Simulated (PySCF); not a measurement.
# TiCl₄: electronic structure in real space

Aim: take TiCl₄ and analyse its density (charges, bond critical points, surface potential), see where an electron leaves and enters and measure its response to a uniform field.

Program: PySCF 2.14.0. Level of theory: levels as typed in each script, gas phase, geometry from GFN2-xTB. These are calculated values, not measurements.

## 1. Where the work starts

SMILES `Cl[Ti](Cl)(Cl)Cl`, 5 atoms, charge 0, spin multiplicity 1.

Bond lengths: Cl1–Ti2 2.111 Å, Ti2–Cl3 2.111 Å, Ti2–Cl4 2.111 Å, Ti2–Cl5 2.111 Å. Angles: Cl1–Ti2–Cl3 109.5°, Cl1–Ti2–Cl4 109.5°, Cl1–Ti2–Cl5 109.5°, Cl3–Ti2–Cl4 109.5°, Cl3–Ti2–Cl5 109.5°, Cl4–Ti2–Cl5 109.5°.

As a file:

```mol
Cl4Ti
  3D, bonds by distance, orders not assigned

  5  4  0  0  0  0  0  0  0  0999 V2000
    1.4557    0.9233    1.2188 Cl  0  0
    0.0000    0.0000    0.0000 Ti  0  0
   -1.4557   -0.9233    1.2188 Cl  0  0
   -0.9233    1.4556   -1.2188 Cl  0  0
    0.9233   -1.4556   -1.2188 Cl  0  0
  1  2  8  0
  2  3  8  0
  2  4  8  0
  2  5  8  0
M  END
```

## 2. Density, bond paths and surface potential (wB97X/def2-tzvp)

Contents of input.py:

```python
import numpy as np
from pyscf import gto, scf, dft
from pyscf.scf import atom_ks, atom_hf
from scipy.linalg import block_diag

def solve(mol, dm0=None, hcore=None):
    mf = (dft.UKS if mol.spin else dft.RKS)(mol, xc='wb97x')
    mf.grids.level = 3
    mf = mf.density_fit(auxbasis='def2-universal-jkfit')
    mf.conv_tol, mf.max_cycle = 1e-8, 80
    if hcore is not None:
        mf.get_hcore = lambda *args: hcore
    mf.kernel(dm0)
    if not mf.converged:
        mf = mf.newton().run(mf.mo_coeff, mf.mo_occ, max_cycle=30)
    assert mf.converged, 'SCF not converged'
    return mf

mol = gto.M(atom='''
Cl     1.45568     0.92329     1.21882
Ti     0.00002     0.00001     0.00004
Cl    -1.45568    -0.92329     1.21883
Cl    -0.92334     1.45560    -1.21885
Cl     0.92333    -1.45561    -1.21885
''', basis='def2-tzvp', charge=0, spin=0, verbose=4)
mf = solve(mol)
mf.analyze()
# spherically averaged free atoms, for the promolecule
atm = atom_ks.get_atm_nrks(mol, xc='wb97x')
pro = block_diag(*[(atm[a[0]][2] * atm[a[0]][3]) @ atm[a[0]][2].T for a in mol._atom])
np.savez('result.npz', e=mf.e_tot, c=mf.mo_coeff, occ=mf.mo_occ, eps=mf.mo_energy, pro=pro, dip=mf.dip_moment(verbose=0), s2=mf.spin_square()[0])
```

Run with:

```sh
$ OMP_NUM_THREADS=1 python input.py
```

Standard output:

```text
[ENV] PYSCF_TMPDIR <dir>
[ENV] PYSCF_MAX_MEMORY 2200
[INPUT] verbose = 4
[INPUT] num. atoms = 5
[INPUT] num. electrons = 90
[INPUT] charge = 0
[INPUT] spin (= nelec alpha-beta = 2S) = 0
[INPUT] symmetry False subgroup None
[INPUT] Mole.unit = angstrom
[INPUT] Symbol           X                Y                Z      unit          X                Y                Z       unit  Magmom
[INPUT]  1 Cl     1.455680000000   0.923290000000   1.218820000000 AA    2.750836525007   1.744765233550   2.303235995142 Bohr   0.0
[INPUT]  2 Ti     0.000020000000   0.000010000000   0.000040000000 AA    0.000037794522   0.000018897261   0.000075589045 Bohr   0.0
[INPUT]  3 Cl    -1.455680000000  -0.923290000000   1.218830000000 AA   -2.750836525007  -1.744765233550   2.303254892404 Bohr   0.0
[INPUT]  4 Cl    -0.923340000000   1.455600000000  -1.218850000000 AA   -1.744859719856   2.750685346917  -2.303292686926 Bohr   0.0
[INPUT]  5 Cl     0.923330000000  -1.455610000000  -1.218850000000 AA    1.744840822595  -2.750704244178  -2.303292686926 Bohr   0.0

nuclear repulsion = 641.146380683498
number of shells = 67
number of NR pGTOs = 344
number of NR cGTOs = 193
basis = def2-tzvp
ecp = {}

******** <class 'pyscf.df.df_jk.DFRKS'> ********
method = DFRKS
initial guess = minao
damping factor = 0
level_shift factor = 0
DIIS = <class 'pyscf.scf.diis.CDIIS'>
diis_start_cycle = 1
diis_space = 8
diis_damp = 0
SCF conv_tol = 1e-08
SCF conv_tol_grad = None
SCF max_cycles = 80
direct_scf = False
XC library pyscf.dft.libxc version 7.0.0
    S. Lehtola, C. Steigemann, M. J.T. Oliveira, and M. A.L. Marques.,  SoftwareX 7, 1–5 (2018)
XC functionals = wb97x
    J.-D. Chai and M. Head-Gordon.,  J. Chem. Phys. 128, 084106 (2008)
radial grids:
    Treutler-Ahlrichs [JCP 102, 346 (1995); DOI:10.1063/1.469408] (M4) radial grids

becke partition: Becke, JCP 88, 2547 (1988); DOI:10.1063/1.454033
pruning grids: <function nwchem_prune at 0x7420f3c67600>
grids dens level: 3
symmetrized grids: False
atomic radii adjust function: <function treutler_atomic_radii_adjust at 0x7420f3c67ba0>
small_rho_cutoff = 0
Set gradient conv threshold to 0.0001
Initial guess from minao.
tot grids = 96424
******** <class 'pyscf.df.df.DF'> ********
auxbasis = def2-universal-jkfit
******** <class 'pyscf.df.df.DF'> ********
auxbasis = auxmol.basis = def2-universal-jkfit
init E= -2690.82517106753
  HOMO = -0.447539981731132  LUMO = -0.0845828647656225  gap/eV = 9.87657
cycle= 1 E= -2690.29361116404  delta_E= 0.532  |g|= 0.987  |ddm|= 2.24
  HOMO = -0.440230994160241  LUMO = -0.350161671093724  gap/eV = 2.45091
cycle= 2 E= -2686.21751235507  delta_E= 4.08  |g|= 5.78  |ddm|= 2.35
  HOMO = -0.433361292430946  LUMO = -0.146041079331606  gap/eV = 7.81838
cycle= 3 E= -2690.47334442746  delta_E= -4.26  |g|= 0.715  |ddm|= 1.48
  HOMO = -0.439701460327388  LUMO = -0.0632000846084534  gap/eV = 10.24512
cycle= 4 E= -2690.56697098962  delta_E= -0.0936  |g|= 0.0828  |ddm|= 0.302
  HOMO = -0.440467507300434  LUMO = -0.0543856879372987  gap/eV = 10.50582
cycle= 5 E= -2690.56809126699  delta_E= -0.00112  |g|= 0.0266  |ddm|= 0.0467
  HOMO = -0.439890387298317  LUMO = -0.0497884702447244  gap/eV = 10.61521
cycle= 6 E= -2690.56827779172  delta_E= -0.000187  |g|= 0.00518  |ddm|= 0.0262
  HOMO = -0.440353220847663  LUMO = -0.050615957958671  gap/eV = 10.60529
cycle= 7 E= -2690.5682881355  delta_E= -1.03e-05  |g|= 0.00128  |ddm|= 0.00458
  HOMO = -0.440290714255327  LUMO = -0.0505166425802059  gap/eV = 10.60629
cycle= 8 E= -2690.56828973288  delta_E= -1.6e-06  |g|= 0.000486  |ddm|= 0.00238
  HOMO = -0.440307089168392  LUMO = -0.0504033636418928  gap/eV = 10.60982
cycle= 9 E= -2690.56829000471  delta_E= -2.72e-07  |g|= 0.000154  |ddm|= 0.00115
  HOMO = -0.440315612535837  LUMO = -0.0504212152334155  gap/eV = 10.60957
cycle= 10 E= -2690.5682900148  delta_E= -1.01e-08  |g|= 2.34e-05  |ddm|= 0.000244
  HOMO = -0.440313447179569  LUMO = -0.0504201592826094  gap/eV = 10.60954
cycle= 11 E= -2690.56829001508  delta_E= -2.77e-10  |g|= 5.06e-06  |ddm|= 5.25e-05
  HOMO = -0.440313718415168  LUMO = -0.0504191173978446  gap/eV = 10.60957
Extra cycle  E= -2690.56829001509  delta_E= -1.05e-11  |g|= 7.37e-06  |ddm|= 9.42e-06
converged SCF energy = -2690.56829001509
**** SCF Summaries ****
Total Energy =                       -2690.568290015092771
Nuclear Repulsion Energy =             641.146380683498137
One-electron Energy =                -4983.963563143056490
Two-electron Energy =                 1652.248892444465582
Two-electron Coulomb Energy =         1807.443665103102148
DFT Exchange-Correlation Energy =     -155.194772658636452
HOMO-LUMO gap [eV] =                    10.609572495396263
**** MO energy ****
MO #1   energy= -178.912433726899  occ= 2
MO #2   energy= -101.514603845483  occ= 2
MO #3   energy= -101.514595867324  occ= 2
MO #4   energy= -101.514593667223  occ= 2
MO #5   energy= -101.514592930411  occ= 2
MO #6   energy= -20.0991532751414  occ= 2
MO #7   energy= -16.8107475453974  occ= 2
MO #8   energy= -16.8107472461494  occ= 2
MO #9   energy= -16.8107468334124  occ= 2
MO #10  energy= -9.5671444738562   occ= 2
MO #11  energy= -9.56713593395151  occ= 2
MO #12  energy= -9.56713389670006  occ= 2
MO #13  energy= -9.56713297945087  occ= 2
MO #14  energy= -7.3229459802321   occ= 2
MO #15  energy= -7.32293782328118  occ= 2
MO #16  energy= -7.32293605386167  occ= 2
MO #17  energy= -7.32293344056623  occ= 2
MO #18  energy= -7.32104131580634  occ= 2
MO #19  energy= -7.3210329408544   occ= 2
MO #20  energy= -7.32103185891824  occ= 2
MO #21  energy= -7.32102966725855  occ= 2
MO #22  energy= -7.32102788407865  occ= 2
MO #23  energy= -7.32102344966075  occ= 2
MO #24  energy= -7.32101970002038  occ= 2
MO #25  energy= -7.32101898059024  occ= 2
MO #26  energy= -2.61424551465021  occ= 2
MO #27  energy= -1.72322348510065  occ= 2
MO #28  energy= -1.72322073763453  occ= 2
MO #29  energy= -1.72321942899446  occ= 2
MO #30  energy= -0.973343240010199 occ= 2
MO #31  energy= -0.957280797808875 occ= 2
MO #32  energy= -0.957273545072722 occ= 2
MO #33  energy= -0.957272400713144 occ= 2
MO #34  energy= -0.518299979973083 occ= 2
MO #35  energy= -0.512253522996452 occ= 2
MO #36  energy= -0.512245787079007 occ= 2
MO #37  energy= -0.512240656055873 occ= 2
MO #38  energy= -0.503606905602027 occ= 2
MO #39  energy= -0.503602477152017 occ= 2
MO #40  energy= -0.484651839150183 occ= 2
MO #41  energy= -0.484650254921507 occ= 2
MO #42  energy= -0.484645678797053 occ= 2
MO #43  energy= -0.440319799992993 occ= 2
MO #44  energy= -0.440316945363195 occ= 2
MO #45  energy= -0.440313718415168 occ= 2
MO #46  energy= -0.0504191173978446 occ= 0
MO #47  energy= -0.0503900462531378 occ= 0
MO #48  energy= -0.0255391552717873 occ= 0
MO #49  energy= -0.0255331962733835 occ= 0
MO #50  energy= -0.025529094738242 occ= 0
MO #51  energy= 0.0672024624785976 occ= 0
MO #52  energy= 0.17012463964081   occ= 0
MO #53  energy= 0.170131133297581  occ= 0
MO #54  energy= 0.170137403260056  occ= 0
MO #55  energy= 0.194047835227503  occ= 0
MO #56  energy= 0.194061402122796  occ= 0
MO #57  energy= 0.226181903920753  occ= 0
MO #58  energy= 0.226188817965328  occ= 0
MO #59  energy= 0.226196542804888  occ= 0
...
pop of  2 Cl 4f+0         0.00007
pop of  2 Cl 4f+1         0.00016
pop of  2 Cl 4f+2         0.00015
pop of  2 Cl 4f+3         0.00011
pop of  3 Cl 1s           1.99999
pop of  3 Cl 2s           1.99973
pop of  3 Cl 3s           1.89213
pop of  3 Cl 4s           0.00135
pop of  3 Cl 5s           0.00017
pop of  3 Cl 2px          1.99992
pop of  3 Cl 2py          1.99992
pop of  3 Cl 2pz          1.99992
pop of  3 Cl 3px          1.81550
pop of  3 Cl 3py          1.76957
pop of  3 Cl 3pz          1.79252
pop of  3 Cl 4px          0.00069
pop of  3 Cl 4py          0.00079
pop of  3 Cl 4pz          0.00074
pop of  3 Cl 5px          0.00012
pop of  3 Cl 5py          0.00016
pop of  3 Cl 5pz          0.00014
pop of  3 Cl 6px          0.00004
pop of  3 Cl 6py          0.00003
pop of  3 Cl 6pz          0.00004
pop of  3 Cl 3dxy         0.00366
pop of  3 Cl 3dyz         0.00478
pop of  3 Cl 3dz^2        0.00304
pop of  3 Cl 3dxz         0.00281
pop of  3 Cl 3dx2-y2      0.00318
pop of  3 Cl 4dxy         0.00019
pop of  3 Cl 4dyz         0.00020
pop of  3 Cl 4dz^2        0.00026
pop of  3 Cl 4dxz         0.00014
pop of  3 Cl 4dx2-y2      0.00024
pop of  3 Cl 4f-3         0.00011
pop of  3 Cl 4f-2         0.00016
pop of  3 Cl 4f-1         0.00016
pop of  3 Cl 4f+0         0.00007
pop of  3 Cl 4f+1         0.00007
pop of  3 Cl 4f+2         0.00015
pop of  3 Cl 4f+3         0.00009
pop of  4 Cl 1s           1.99999
pop of  4 Cl 2s           1.99973
pop of  4 Cl 3s           1.89213
pop of  4 Cl 4s           0.00135
pop of  4 Cl 5s           0.00017
pop of  4 Cl 2px          1.99992
pop of  4 Cl 2py          1.99992
pop of  4 Cl 2pz          1.99992
pop of  4 Cl 3px          1.81551
pop of  4 Cl 3py          1.76957
pop of  4 Cl 3pz          1.79252
pop of  4 Cl 4px          0.00069
pop of  4 Cl 4py          0.00079
pop of  4 Cl 4pz          0.00074
pop of  4 Cl 5px          0.00012
pop of  4 Cl 5py          0.00016
pop of  4 Cl 5pz          0.00014
pop of  4 Cl 6px          0.00004
pop of  4 Cl 6py          0.00003
pop of  4 Cl 6pz          0.00004
pop of  4 Cl 3dxy         0.00366
pop of  4 Cl 3dyz         0.00478
pop of  4 Cl 3dz^2        0.00304
pop of  4 Cl 3dxz         0.00281
pop of  4 Cl 3dx2-y2      0.00318
pop of  4 Cl 4dxy         0.00019
pop of  4 Cl 4dyz         0.00020
pop of  4 Cl 4dz^2        0.00026
pop of  4 Cl 4dxz         0.00014
pop of  4 Cl 4dx2-y2      0.00024
pop of  4 Cl 4f-3         0.00011
pop of  4 Cl 4f-2         0.00016
pop of  4 Cl 4f-1         0.00016
pop of  4 Cl 4f+0         0.00007
pop of  4 Cl 4f+1         0.00007
pop of  4 Cl 4f+2         0.00015
pop of  4 Cl 4f+3         0.00009
 ** Mulliken atomic charges  **
charge of    0Cl =     -0.29278
charge of    1Ti =      1.17121
charge of    2Cl =     -0.29281
charge of    3Cl =     -0.29281
charge of    4Cl =     -0.29281
Dipole moment(X, Y, Z, Debye):  0.00023,  0.00014,  0.00033
Spherically averaged atomic KS for {'Cl', 'Ti'}

******** <class 'pyscf.scf.atom_ks.AtomSphAverageRKS'> ********
method = AtomSphAverageRKS
initial guess = vsap
damping factor = 0
level_shift factor = 0
diis_start_cycle = 1
diis_space = 12
SCF conv_tol = 1e-09
SCF conv_tol_grad = None
SCF max_cycles = 50
direct_scf = True
direct_scf_tol = 1e-13
XC library pyscf.dft.libxc version 7.0.0
    S. Lehtola, C. Steigemann, M. J.T. Oliveira, and M. A.L. Marques.,  SoftwareX 7, 1–5 (2018)
XC functionals = wb97x
    J.-D. Chai and M. Head-Gordon.,  J. Chem. Phys. 128, 084106 (2008)
radial grids:
    Treutler-Ahlrichs [JCP 102, 346 (1995); DOI:10.1063/1.469408] (M4) radial grids

becke partition: Becke, JCP 88, 2547 (1988); DOI:10.1063/1.454033
pruning grids: <function nwchem_prune at 0x7420f3c67600>
grids dens level: 3
symmetrized grids: False
atomic radii adjust function: <function treutler_atomic_radii_adjust at 0x7420f3c67ba0>
User specified grid scheme (100, 434)
small_rho_cutoff = 0
Set gradient conv threshold to 3.16228e-05
tot grids = 23744
init E= 181.137585877059
cycle= 1 E= 181.134311853538  delta_E= -0.00327  |g|=    0  |ddm|= 0.0856
cycle= 2 E= 181.134162553923  delta_E= -0.000149  |g|=    0  |ddm|= 0.0334
cycle= 3 E= 181.134136985124  delta_E= -2.56e-05  |g|=    0  |ddm|= 0.0135
cycle= 4 E= 181.134131661596  delta_E= -5.32e-06  |g|=    0  |ddm|= 0.00727
cycle= 5 E= 181.134130513384  delta_E= -1.15e-06  |g|=    0  |ddm|= 0.00327
cycle= 6 E= 181.134130264226  delta_E= -2.49e-07  |g|=    0  |ddm|= 0.00157
cycle= 7 E= 181.134130210101  delta_E= -5.41e-08  |g|=    0  |ddm|= 0.000728
cycle= 8 E= 181.13413019834  delta_E= -1.18e-08  |g|=    0  |ddm|= 0.000341
cycle= 9 E= 181.134130195785  delta_E= -2.56e-09  |g|=    0  |ddm|= 0.000159
cycle= 10 E= 181.134130195096  delta_E= -6.89e-10  |g|=    0  |ddm|= 4.2e-05
Extra cycle  E= 181.13413019508  delta_E= -1.58e-11  |g|=    0  |ddm|= 1.26e-05
Atomic HF for atom  Cl  converged. SCF energy = 181.13413019508

******** <class 'pyscf.scf.atom_ks.AtomSphAverageRKS'> ********
method = AtomSphAverageRKS
initial guess = vsap
damping factor = 0
level_shift factor = 0
diis_start_cycle = 1
diis_space = 12
SCF conv_tol = 1e-09
SCF conv_tol_grad = None
SCF max_cycles = 50
direct_scf = True
direct_scf_tol = 1e-13
XC library pyscf.dft.libxc version 7.0.0
    S. Lehtola, C. Steigemann, M. J.T. Oliveira, and M. A.L. Marques.,  SoftwareX 7, 1–5 (2018)
XC functionals = wb97x
    J.-D. Chai and M. Head-Gordon.,  J. Chem. Phys. 128, 084106 (2008)
radial grids:
    Treutler-Ahlrichs [JCP 102, 346 (1995); DOI:10.1063/1.469408] (M4) radial grids

becke partition: Becke, JCP 88, 2547 (1988); DOI:10.1063/1.454033
pruning grids: <function nwchem_prune at 0x7420f3c67600>
grids dens level: 3
symmetrized grids: False
atomic radii adjust function: <function treutler_atomic_radii_adjust at 0x7420f3c67ba0>
User specified grid scheme (100, 434)
small_rho_cutoff = 0
Set gradient conv threshold to 3.16228e-05
tot grids = 23144
init E= -207.877832163397
cycle= 1 E= -207.883707641187  delta_E= -0.00588  |g|=    0  |ddm|= 0.691
cycle= 2 E= -207.88203640833  delta_E= 0.00167  |g|=    0  |ddm|= 0.254
cycle= 3 E= -207.89224575351  delta_E= -0.0102  |g|=    0  |ddm|= 0.168
cycle= 4 E= -207.892271658064  delta_E= -2.59e-05  |g|=    0  |ddm|= 0.0427
cycle= 5 E= -207.892274948804  delta_E= -3.29e-06  |g|=    0  |ddm|= 0.0137
cycle= 6 E= -207.89227770341  delta_E= -2.75e-06  |g|=    0  |ddm|= 0.00828
cycle= 7 E= -207.892278885744  delta_E= -1.18e-06  |g|=    0  |ddm|= 0.00267
cycle= 8 E= -207.89227905487  delta_E= -1.69e-07  |g|=    0  |ddm|= 0.00248
cycle= 9 E= -207.89227921219  delta_E= -1.57e-07  |g|=    0  |ddm|= 0.000693
cycle= 10 E= -207.892279212142  delta_E= 4.75e-11  |g|=    0  |ddm|= 0.000604
Extra cycle  E= -207.892279210323  delta_E= 1.82e-09  |g|=    0  |ddm|= 0.000332
Atomic HF for atom  Ti  converged. SCF energy = -207.892279210323
```

It took 30 s on 1 thread of Intel Xeon Platinum 8259CL at 2.50GHz (Skylake/Cascade Lake), shared host; peak memory 0.79 GiB.

The free atoms at the end serve only for the promolecule density; their printed energies are not used.

## 3. Analysis of result.npz

Deformation density: the molecule less spherical free atoms.

Cl1–Ti2, Ti2–Cl3, Ti2–Cl4 and Ti2–Cl5: +0.17 e/Å³ at the bond critical point (bond length 2.11 Å, Mayer order 1.2). In all, 1.1 electrons are displaced relative to the promolecule.

Topology of the density (QTAIM).

5 nuclei, 4 bond, 0 ring and 0 cage critical points: 5 − 4 + 0 − 0 = 1, as the Poincaré–Hopf relation requires.

```json
{"bond": "Cl1–Ti2 (×4)", "length (Å)": "2.111", "ρ (a.u.)": "0.120", "∇²ρ (a.u.)": "+0.30", "ε": "0.00", "H (a.u.)": "−0.043"}
```

Polar or intermediate (positive Laplacian, negative energy density H): ρ = 0.120, ∇²ρ = +0.30, H = −0.043 a.u.

On the 0.001 a.u. surface of the density.

The lowest local ionisation energy is 13.8 eV, 2.1 Å from Cl1, and at symmetry-equivalent points. For comparison, the highest occupied orbital lies at −12.0 eV.

(Continued in part 2 of 3.)
